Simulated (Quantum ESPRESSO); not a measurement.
CoIr under changes of volume

One of the cells (12.708 Å³/atom); the others are scaled copies at fixed shape and fractional positions:

```xyz
2
Lattice="2.6746 0.0000 0.0000 -1.3373 2.3163 0.0000 0.0000 0.0000 4.1025" Properties=species:S:1:pos:R:3 pbc="T T T"
Ir    1.3373    0.7721    2.0513
Co    0.0000    0.0000    0.0000
```

The cell comes from a database or a generator and needn't be the stable form of this composition.

| Quantity | Value |
| --- | --- |
| Program | Quantum ESPRESSO 7.5 |
| Functional | PBE |
| Potentials or basis | SSSP 1.3 efficiency PBE |
| Cutoff | 748 eV |
| Density cutoff | 5987 eV |
| k mesh | 11 × 11 × 7 |
| Occupations | fermi-dirac, width 0.05 eV |
| Spin | collinear spin, ferromagnetic start |
| Starting moments | [0.6, 2.0] μB |

```csv
volume (Å³/atom),energy over the lowest point (meV/atom),pressure (GPa),moment (μB per cell)
11.946,86.92,26.3,1.71
12.200,49.84,19.1,1.86
12.454,?,?,?
12.708,7.55,6.7,2.08
12.962,0.00,1.5,2.18
13.216,0.16,-3.2,2.27
13.471,7.37,-7.5,2.34
```

**Question.** What does the run at 12.454 Å³/atom give?

**Answer.** Energy over the lowest point 23.75 meV/atom; pressure 12.6 GPa; moment 1.98 μB per cell.

Worked out: A Birch-Murnaghan fit of order 3 (a polynomial in V^(-2/3)) to the other rows has its minimum at 13.08 Å³/atom with B0 = V·E''(V) = 239 GPa and B' = 5.0 at fixed shape and positions, which overstates the stiffness. It gives 23.80 meV/atom at 12.454 Å³/atom, against the run's 23.75, and -dE/dV = 13.2 GPa, against 12.6. A parabola through the other rows of the moment, of slope 0.46 μB per Å³/atom there, gives 1.97 μB, against the run's 1.98.

Energies are extrapolated to zero smearing.

Timing: 7 timed runs behind this (PBE single point; inputs of 2 atoms) took 58 to 68 s of wall time each (median 63 s), on 2 MPI ranks of Intel Xeon Platinum 8488C (Sapphire Rapids). Launch command: `OMP_NUM_THREADS=1 mpirun -n 2 pw.x -nk 2 -in pw.in > pw.out`. The hosts were shared with other jobs, which can slow a run.
